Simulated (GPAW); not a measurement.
Mo2Rh:

```
CELL_PARAMETERS angstrom
0.00000 1.97375 6.20880
1.87533 0.00000 6.20880
1.87533 1.97375 0.00000
ATOMIC_POSITIONS crystal
Rh 0.00000 0.00000 0.00000
Mo 0.65942 0.65942 0.34058
Mo 0.34058 0.34058 0.65942
```

The cell comes from a database or a generator and needn't be the stable form of this composition.

Base run:

- Program: GPAW 26.7.0
- Functional: PBEsol
- Potentials or basis: PAW data sets generated in the run's folder for this functional
- Cutoff: 600 eV
- Basis: pw
- k mesh: 7 × 7 × 7
- Occupations: fermi-dirac, width 0.05 eV
- Spin: no spin polarisation

Its results: pressure -10.6 GPa; largest force 0.124 eV/Å.

Problem. The run is repeated on the same cell with these changes: functional from PBEsol to LDA; potentials or basis from PAW data sets generated in the run's folder for this functional to the program's PAW data sets (release 1.2.1) made for this functional. What comes out?

Solution. Pressure -16.1 GPa; largest force 0.209 eV/Å.

Not every run made on this cell is shown here.

Wall time of the runs with 3 atoms in the input: PBEsol band structure, 9.7 min; LDA band structure, 10 min. They ran on one thread of Arm Neoverse V2. This isn't a like-for-like benchmark. The hosts were shared with other jobs, which can slow a run.
